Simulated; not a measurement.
**BeGaH (singlet): correlated methods under varied settings at distance Ga1–Be2 = 3.147 Å**

Aim: run BeGaH (singlet) at one geometry under a spread of methods and options, and see what each costs and gives.

The runs use an electronic-structure code, Gaussian basis; the settings change from run to run.

31 further runs of the same task are left out: 10 for a known fault of the program, 16 that didn't finish, 5 set aside as unsound or not needed.

### Step 1. The geometry

The geometry derives from a PBE0/def2-TZVP stationary point (not a proven minimum). One bond is set to the value named and the two fragments are kept rigid. No spin-orbit coupling is included. The filled d shell of Ga may be among the frozen orbitals whatever the setting's name suggests; the logs give the count.

3 atoms, charge 0, spin multiplicity 1.

Atoms are counted from 1 here; the program's logs count them from 0.

Bond lengths: Be2–H3 1.359 Å.

Geometry (Å):

```xyz
3
charge 0, multiplicity 1
Ga    0.00000    0.00000    2.55112
Be    0.00000    0.00000   -0.59588
H     0.00000    0.00000   -1.95525
```

### Step 2. BCCD on RHF/def2-SVPD

in.yaml reads:

```yaml
crystal:
  periodic: [false, false, false]
  atoms:
    - {symbol: Ga, position_ang: [0.000000, 0.000000, 2.551123]}
    - {symbol: Be, position_ang: [0.000000, 0.000000, -0.595877]}
    - {symbol: H, position_ang: [0.000000, 0.000000, -1.955247]}
basis:
  gaussian: {orbitals: def2-SVPD}
magnetization: {spin_polarized: false}
correlation: {method: bccd, electrons: outside_noble_gas}
scf: {lower_state_search: off}
```

The run is started by

```console
dft run in.yaml --threads 1 --pin off --events-out ev --progress --plain --max-ram 2393MiB
```

Output, shortened:

```text
Functional definition: HF
  name "HF"
  cite "Fock, Z. Phys. 61, 126 (1930) doi:10.1007/BF01340294"
  parent pbe
[...]
594 factors; integrals over basis functions are off by at most 4.1e-4 eV
[...]
mean field -52739.26390061 eV, -1938.1322003904 hartree, gradient 1.1e-6 eV, S^2 0.000000; 0 other end points of the search recorded, 0 dependent functions left out
15 core orbitals not correlated: weight in the atoms' cores, before any rotation towards them, 1.000 or more for the frozen orbitals, at most 0.000 for the correlated occupied ones
reference -52739.26390061 eV, -1938.1322003904 hartree; 3, 3 occupied and 40, 40 virtual orbitals, 594 factors
second order -2.03237760 eV of doubles, -0.00000000 eV of singles
cycle   1  -2.55974120 eV  change   -5.3e-1 eV  update   8.1e-2
[...]
cycle  11  -2.84424465 eV  change    4.1e-7 eV  update   6.3e-6
Total energy: -52742.10814526 eV, -1938.2367244534 hartree
Checks for a lower state left out: stability, starts, cluster_reference, orbital_swaps, neighbouring_geometries, increment
```

It took 0.69 s on 1 thread of Arm Neoverse V1, shared host.

From the report: correlation -2.8442 eV; largest double amplitude 0.10.

### Step 3. CCSD/cc-pVDZ

Changes to in.yaml since step 2:

```diff
@@ -7,5 +7,6 @@
 basis:
-  gaussian: {orbitals: def2-SVPD}
+  gaussian: {orbitals: cc-pVDZ}
 magnetization: {spin_polarized: false}
-correlation: {method: bccd, electrons: outside_noble_gas}
-scf: {lower_state_search: off}
+hamiltonian: {xc: {name: B3LYP}}
+correlation: {method: ccsd, electrons: outside_noble_gas}
+scf: {omitted_lower_state_checks: [cluster_reference]}
```

Launched as before.

Output, shortened:

```text
Functional definition: B3LYP
  name "B3LYP"
  cite "Stephens, Devlin, Chabalowski & Frisch, J. Phys. Chem. 98, 11623 (1994) doi:10.1021/j100096a001"
  cite "Becke, Phys. Rev. A 38, 3098 (1988) doi:10.1103/PhysRevA.38.3098"
  cite "Lee, Yang & Parr, Phys. Rev. B 37, 785 (1988) doi:10.1103/PhysRevB.37.785"
  cite "Vosko, Wilk & Nusair, Can. J. Phys. 58, 1200 (1980) doi:10.1139/p80-159"
[...]
498 factors; integrals over basis functions are off by at most 8.5e-4 eV
[...]
mean field -52794.06059859 eV, -1940.1459418985 hartree, gradient 1.4e-6 eV, S^2 0.000000; 0 other end points of the search recorded, 0 dependent functions left out
15 core orbitals not correlated: weight in the atoms' cores, before any rotation towards them, 1.000 or more for the frozen orbitals, at most 0.000 for the correlated occupied ones
reference -52745.18384092 eV, -1938.3497541843 hartree; 3, 3 occupied and 28, 28 virtual orbitals, 498 factors
second order -2.25225010 eV of doubles, -0.11682759 eV of singles
cycle   1  -2.88652326 eV  change   -5.2e-1 eV  update   7.5e-2
[...]
cycle  11  -3.14484386 eV  change    2.6e-8 eV  update   4.6e-6
Total energy: -52748.32868478 eV, -1938.4653250644 hartree
Checks for a lower state left out: cluster_reference
```

Run time: 1.4 s. Hardware: 1 thread of Arm Neoverse V1, shared host.

From the report: correlation -3.1448 eV; T1 0.019; largest double amplitude 0.14. The orbitals are Kohn-Sham ones, so correlation energy and T1 don't compare with those on Hartree-Fock orbitals.

### Step 4. NEVPT4(SD)(2,5)/cc-pVDZ

in.yaml reads:

```yaml
crystal:
  periodic: [false, false, false]
  atoms:
    - {symbol: Ga, position_ang: [0.000000, 0.000000, 2.551123]}
    - {symbol: Be, position_ang: [0.000000, 0.000000, -0.595877]}
    - {symbol: H, position_ang: [0.000000, 0.000000, -1.955247]}
basis:
  gaussian: {orbitals: cc-pVDZ}
correlation: {method: fic_nevpt4_sd, electrons: outside_noble_gas, active_space: {window: {electrons: 2, orbitals: 5}}}
```

Same command.

Output:

```text
Functional definition: HF
  name "HF"
  cite "Fock, Z. Phys. 61, 126 (1930) doi:10.1007/BF01340294"
  parent pbe
  exchange = exact_x
  correlation = 0
498 factors; integrals over basis functions are off by at most 8.5e-4 eV
mean field evaluation 1: about -52744.4082 eV, gradient 9.7e0 eV
mean field evaluation 2: about -52744.4536 eV, gradient 9.8e0 eV
mean field evaluation 4: about -52745.5470 eV, gradient 1.0e0 eV
mean field evaluation 8: about -52745.5577 eV, gradient 1.9e-1 eV
mean field -52745.55816986 eV, -1938.3635105190 hartree, gradient 4.9e-7 eV, S^2 0.000000; 0 other end points of the search recorded, 0 dependent functions left out; unrestricted orbitals would lower it
reference -52745.55816986 eV, -1938.3635105190 hartree; 18, 18 occupied and 28, 28 virtual orbitals, 498 factors
state -52746.42471255 eV, -1938.3953553753 hartree
state -52746.42471255 eV, -1938.3953553753 hartree; corrected -52748.47558638 eV, -1938.4707235986 hartree
Total energy: -52748.47558638 eV, -1938.4707235986 hartree
```

It took 2.6 s on 1 thread of Arm Neoverse V1, shared host.

From the report: 11 determinants; active occupations 1.90, 0.04, 0.04, 0.01, 0.00.

### Step 5. BCCD on UHF/cc-pVDZ

Changes to in.yaml since step 4:

```diff
@@ -8,2 +8,3 @@
   gaussian: {orbitals: cc-pVDZ}
-correlation: {method: fic_nevpt4_sd, electrons: outside_noble_gas, active_space: {window: {electrons: 2, orbitals: 5}}}
+magnetization: {spin_polarized: true, initial_magnetization: 0}
+correlation: {method: bccd, electrons: valence, diis_vectors: 12}
```

Same command.

Output, shortened:

```text
Functional definition: HF
  name "HF"
  cite "Fock, Z. Phys. 61, 126 (1930) doi:10.1007/BF01340294"
  parent pbe
[...]
498 factors; integrals over basis functions are off by at most 8.5e-4 eV
[...]
mean field -52745.56733813 eV, -1938.3638474465 hartree, gradient 2.4e-6 eV, S^2 0.182510; 18 other end points of the search recorded, 0 dependent functions left out
determinant -52745.56733813 eV, -1938.3638474465 hartree, with singles and doubles -52749.00570596 eV, -1938.4902051337 hartree
determinant -52745.08065390 eV, -1938.3459621311 hartree, with singles and doubles -52747.94537260 eV, -1938.4512386015 hartree
determinant -52742.60047493 eV, -1938.2548172351 hartree, with singles and doubles -52745.99904419 eV, -1938.3797123518 hartree
determinant -52742.50739793 eV, -1938.2513967183 hartree, with singles and doubles -52745.55510950 eV, -1938.3633980529 hartree
determinant -52742.15481326 eV, -1938.2384394708 hartree, with singles and doubles -52745.56807943 eV, -1938.3638746890 hartree
9 core orbitals not correlated, not the lowest: weight in the atoms' cores, before any rotation towards them, 1.000 or more for the frozen orbitals, at most 0.000 for the correlated occupied ones
reference -52745.56733813 eV, -1938.3638474465 hartree; 9, 9 occupied and 28, 28 virtual orbitals, 498 factors
second order -2.53149407 eV of doubles, -0.00000000 eV of singles
cycle   1  -3.46381075 eV  change   -2.5e-2 eV  update   1.7e-2
[...]
cycle  11  -3.44594520 eV  change    4.7e-6 eV  update   1.8e-5
Total energy: -52749.01328333 eV, -1938.4904835969 hartree
```

It took 9 s on 1 thread of Arm Neoverse V1, shared host.

From the report: ⟨S²⟩ of the determinant 0.183 (pure singlet: 0.00); correlation -3.4459 eV; largest double amplitude 0.14.

### Step 6. CCSD(T) on RHF/cc-pVDZ

Changes to in.yaml since step 5:

```diff
@@ -8,3 +8,5 @@
   gaussian: {orbitals: cc-pVDZ}
-magnetization: {spin_polarized: true, initial_magnetization: 0}
-correlation: {method: bccd, electrons: valence, diis_vectors: 12}
+magnetization: {spin_polarized: false}
+correlation: {method: ccsd_t, electrons: outside_noble_gas}
+scf: {lower_state_search: off}
+output: {forces: true}
```

The command is unchanged.

Output, shortened:

```text
Functional definition: HF
  name "HF"
  cite "Fock, Z. Phys. 61, 126 (1930) doi:10.1007/BF01340294"
  parent pbe
[...]
498 factors; integrals over basis functions are off by at most 8.5e-4 eV
[...]
mean field -52745.55816986 eV, -1938.3635105190 hartree, gradient 4.9e-7 eV, S^2 0.000000; 0 other end points of the search recorded, 0 dependent functions left out; unrestricted orbitals would lower it
15 core orbitals not correlated: weight in the atoms' cores, before any rotation towards them, 1.000 or more for the frozen orbitals, at most 0.000 for the correlated occupied ones
reference -52745.55816986 eV, -1938.3635105190 hartree; 3, 3 occupied and 28, 28 virtual orbitals, 498 factors
second order -2.15333531 eV of doubles, -0.00000000 eV of singles
cycle   1  -2.69574891 eV  change   -5.4e-1 eV  update   8.0e-2
[...]
cycle  12  -2.98554154 eV  change   -3.1e-6 eV  update   1.7e-6
perturbative correction -0.06855637 eV, -0.0025194001 hartree
[...]
Total energy: -52748.61226777 eV, -1938.4757465471 hartree
Atom 0 at     0.000000     0.000000     2.551123 Å, force    -0.000000     0.000000    -1.130085 eV/Å
Atom 1 at     0.000000     0.000000    -0.595877 Å, force    -0.000000    -0.000000     1.176887 eV/Å
Atom 2 at     0.000000     0.000000    -1.955247 Å, force     0.000000     0.000000    -0.046802 eV/Å
Dipole moment:     0.000000     0.000000     0.422229 e Å
Checks for a lower state left out: starts, cluster_reference, orbital_swaps, neighbouring_geometries, increment
```

Run time: 1 s. Hardware: 1 thread of Arm Neoverse V1, shared host.

From the report: correlation -3.0541 eV; T1 0.015; largest double amplitude 0.14.

### Step 7. MP2 on RHF/STO-3G

in.yaml reads:

```yaml
crystal:
  periodic: [false, false, false]
  atoms:
    - {symbol: Ga, position_ang: [0.000000, 0.000000, 2.551123]}
    - {symbol: Be, position_ang: [0.000000, 0.000000, -0.595877]}
    - {symbol: H, position_ang: [0.000000, 0.000000, -1.955247]}
basis:
  gaussian: {orbitals: STO-3G}
magnetization: {spin_polarized: false}
correlation: {method: mp2, electrons: outside_noble_gas}
scf: {lower_state_search: full}
```

The command is unchanged.

Output, shortened:

```text
Functional definition: HF
  name "HF"
  cite "Fock, Z. Phys. 61, 126 (1930) doi:10.1007/BF01340294"
  parent pbe
[...]
240 factors; integrals over basis functions are off by at most 1.9e-3 eV
[...]
mean field -52129.77990209 eV, -1915.7340765678 hartree, gradient 3.1e-6 eV, S^2 0.000000; 19 other end points of the search recorded, 0 dependent functions left out; unrestricted orbitals would lower it
[...]
unrestricted determinant -52134.46638495 eV, -1915.9063016365 hartree, S^2 1.4548
15 core orbitals not correlated, not the lowest: weight in the atoms' cores, before any rotation towards them, 0.807 or more for the frozen orbitals, at most 0.039 for the correlated occupied ones
reference -52129.77990209 eV, -1915.7340765678 hartree; 3, 3 occupied and 6, 6 virtual orbitals, 240 factors
second order -1.20855750 eV of doubles, -0.00000000 eV of singles
WARN: the method's energy lies above the unrestricted determinant's, so it is not that of the lowest state
Total energy: -52130.98845958 eV, -1915.7784902366 hartree
```

Run time: 1.3 s. Hardware: 1 thread of Arm Neoverse V1, shared host.

The report marks this result as in doubt.

### Step 8. CCSD(T)/cc-pVDZ

Changes to in.yaml since step 7:

```diff
@@ -7,5 +7,8 @@
 basis:
-  gaussian: {orbitals: STO-3G}
+  gaussian: {orbitals: cc-pVDZ}
 magnetization: {spin_polarized: false}
-correlation: {method: mp2, electrons: outside_noble_gas}
+hamiltonian: {xc: {name: B3LYP}}
+correlation: {method: ccsd_t, electrons: outside_noble_gas}
+accuracy: high
 scf: {lower_state_search: full}
+output: {forces: true}
```

The command is unchanged.

Output, shortened:

```text
Functional definition: B3LYP
  name "B3LYP"
  cite "Stephens, Devlin, Chabalowski & Frisch, J. Phys. Chem. 98, 11623 (1994) doi:10.1021/j100096a001"
  cite "Becke, Phys. Rev. A 38, 3098 (1988) doi:10.1103/PhysRevA.38.3098"
  cite "Lee, Yang & Parr, Phys. Rev. B 37, 785 (1988) doi:10.1103/PhysRevB.37.785"
  cite "Vosko, Wilk & Nusair, Can. J. Phys. 58, 1200 (1980) doi:10.1139/p80-159"
[...]
880 factors; integrals over basis functions are off by at most 4.4e-9 eV
[...]
mean field -52794.06079222 eV, -1940.1459490145 hartree, gradient 8.2e-9 eV, S^2 0.000000; 0 other end points of the search recorded, 0 dependent functions left out
15 core orbitals not correlated: weight in the atoms' cores, before any rotation towards them, 1.000 or more for the frozen orbitals, at most 0.000 for the correlated occupied ones
reference -52745.18387796 eV, -1938.3497555455 hartree; 3, 3 occupied and 28, 28 virtual orbitals, 880 factors
second order -2.25228253 eV of doubles, -0.11682455 eV of singles
cycle   1  -2.88653181 eV  change   -5.2e-1 eV  update   7.5e-2
[...]
cycle  25  -3.14485322 eV  change  -5.7e-11 eV  update  4.2e-10
perturbative correction -0.07148430 eV, -0.0026269997 hartree
[...]
Total energy: -52748.40021549 eV, -1938.4679537695 hartree
Atom 0 at     0.000000     0.000000     2.551123 Å, force    -0.000000    -0.000000    -1.120368 eV/Å
Atom 1 at     0.000000     0.000000    -0.595877 Å, force    -0.000000     0.000000     1.168155 eV/Å
Atom 2 at     0.000000     0.000000    -1.955247 Å, force    -0.000000     0.000000    -0.047787 eV/Å
Dipole moment:    -0.000000     0.000000     0.423389 e Å
```

It took 7.5 s on 1 thread of Arm Neoverse V1, shared host.

From the report: correlation -3.2163 eV; T1 0.019; largest double amplitude 0.14. The orbitals are Kohn-Sham ones, so correlation energy and T1 don't compare with those on Hartree-Fock orbitals.

### Step 9. CASSCF(6,4)/6-31G

in.yaml reads:

```yaml
crystal:
  periodic: [false, false, false]
  atoms:
    - {symbol: Ga, position_ang: [0.000000, 0.000000, 2.551123]}
    - {symbol: Be, position_ang: [0.000000, 0.000000, -0.595877]}
    - {symbol: H, position_ang: [0.000000, 0.000000, -1.955247]}
basis:
  gaussian: {orbitals: 6-31G}
correlation: {active_space: {window: {electrons: 6, orbitals: 4}}}
output: {forces: true}
```

Launched as before.

Output, shortened:

```text
Functional definition: HF
  name "HF"
  cite "Fock, Z. Phys. 61, 126 (1930) doi:10.1007/BF01340294"
  parent pbe
[...]
407 factors; integrals over basis functions are off by at most 4.4e-4 eV
[...]
mean field -52737.37174697 eV, -1938.0626650267 hartree, gradient 8.5e-6 eV, S^2 0.000000; 0 other end points of the search recorded, 0 dependent functions left out
reference -52737.37174697 eV, -1938.0626650267 hartree; 18, 18 occupied and 22, 22 virtual orbitals, 407 factors
state -52737.87398066 eV, -1938.0811217742 hartree
[...]
Total energy: -52737.87398066 eV, -1938.0811217742 hartree
Atom 0 at     0.000000     0.000000     2.551123 Å, force     0.000000     0.000000    -0.831397 eV/Å
Atom 1 at     0.000000     0.000000    -0.595877 Å, force    -0.000000    -0.000000     0.820659 eV/Å
Atom 2 at     0.000000     0.000000    -1.955247 Å, force     0.000000     0.000000     0.010738 eV/Å
Dipole moment:     0.000000     0.000000     0.222304 e Å
```

It took 1.6 s on 1 thread of Arm Neoverse V1, shared host.

From the report: 16 determinants; active occupations 2.00, 2.00, 1.91, 0.09.

### Step 10. BCCD(T) on UHF/cc-pVDZ

Changes to in.yaml since step 9:

```diff
@@ -7,4 +7,5 @@
 basis:
-  gaussian: {orbitals: 6-31G}
-correlation: {active_space: {window: {electrons: 6, orbitals: 4}}}
+  gaussian: {orbitals: cc-pVDZ}
+magnetization: {spin_polarized: true, initial_magnetization: 0}
+correlation: {method: bccd_t, electrons: valence}
 output: {forces: true}
```

Launched as before.

Output, shortened:

```text
Functional definition: HF
  name "HF"
  cite "Fock, Z. Phys. 61, 126 (1930) doi:10.1007/BF01340294"
  parent pbe
[...]
498 factors; integrals over basis functions are off by at most 8.5e-4 eV
[...]
mean field -52745.56733813 eV, -1938.3638474465 hartree, gradient 2.4e-6 eV, S^2 0.182510; 18 other end points of the search recorded, 0 dependent functions left out
determinant -52745.56733813 eV, -1938.3638474465 hartree, with singles and doubles -52749.00570596 eV, -1938.4902051337 hartree
determinant -52745.08065390 eV, -1938.3459621311 hartree, with singles and doubles -52747.94537260 eV, -1938.4512386015 hartree
determinant -52742.60047493 eV, -1938.2548172351 hartree, with singles and doubles -52745.99904419 eV, -1938.3797123518 hartree
determinant -52742.50739793 eV, -1938.2513967183 hartree, with singles and doubles -52745.55510950 eV, -1938.3633980529 hartree
[...]
9 core orbitals not correlated, not the lowest: weight in the atoms' cores, before any rotation towards them, 1.000 or more for the frozen orbitals, at most 0.000 for the correlated occupied ones
reference -52745.56733813 eV, -1938.3638474465 hartree; 9, 9 occupied and 28, 28 virtual orbitals, 498 factors
second order -2.53149407 eV of doubles, -0.00000000 eV of singles
cycle   1  -3.46381075 eV  change   -2.5e-2 eV  update   1.7e-2
[...]
cycle  18  -3.44595817 eV  change   -4.5e-8 eV  update   7.5e-8
perturbative correction -0.11265179 eV, -0.0041398768 hartree
[...]
Total energy: -52749.12594808 eV, -1938.4946239502 hartree
Atom 0 at     0.000000     0.000000     2.551123 Å, force     0.000000    -0.000000    -1.166507 eV/Å
Atom 1 at     0.000000     0.000000    -0.595877 Å, force    -0.000000    -0.000000     1.202138 eV/Å
Atom 2 at     0.000000     0.000000    -1.955247 Å, force     0.000000     0.000000    -0.035631 eV/Å
Dipole moment:     0.000000    -0.000000     0.417364 e Å
```

It took 16 s on 1 thread of Arm Neoverse V1, shared host.

From the report: ⟨S²⟩ of the determinant 0.183 (pure singlet: 0.00); correlation -3.5586 eV; largest double amplitude 0.14.

### Step 11. All runs side by side

Where basis and cores are those of an earlier FCI/cc-pVDZ run (-52748.6408 eV), and the state is the same kind, the miss against it is given. † marks a result that the program doubts.

```csv
level,correlated,functions,energy (eV),from FCI (meV),time
BCCD on RHF/def2-SVPD,outside noble gas,58,-52742.1081,,0.69 s
CCSD/cc-pVDZ (on B3LYP orbitals),outside noble gas,46,-52748.3287,312.1,1.4 s
"NEVPT4(SD)(2,5)/cc-pVDZ",outside noble gas,46,-52748.4756,165.2,2.6 s
BCCD on UHF/cc-pVDZ,valence,46,-52749.0133,,9 s
CCSD(T) on RHF/cc-pVDZ,outside noble gas,46,-52748.6123,28.5,1 s
MP2 on RHF/STO-3G †,outside noble gas,24,-52130.9885,,1.3 s
CCSD(T)/cc-pVDZ (on B3LYP orbitals),outside noble gas,46,-52748.4002,240.6,7.5 s
"CASSCF(6,4)/6-31G",,40,-52737.8740,,1.6 s
BCCD(T) on UHF/cc-pVDZ,valence,46,-52749.1259,,16 s
```

### Step 12. Outcome

| quantity | value |
| --- | --- |
| runs | 9 |
| quickest | BCCD on RHF/def2-SVPD, 0.69 s |
| slowest | BCCD(T) on UHF/cc-pVDZ, 16 s |

**Reading.** Total energies in different bases, with other cores or another treatment of relativity can't be set against each other. BCCD(T) on UHF/cc-pVDZ took 23 times as long as BCCD on RHF/def2-SVPD; the jobs differ in more than the method. Among the correlated runs with a miss given, it spans +29 to +312 meV. Cores frozen from Kohn-Sham orbitals shift the total energy.
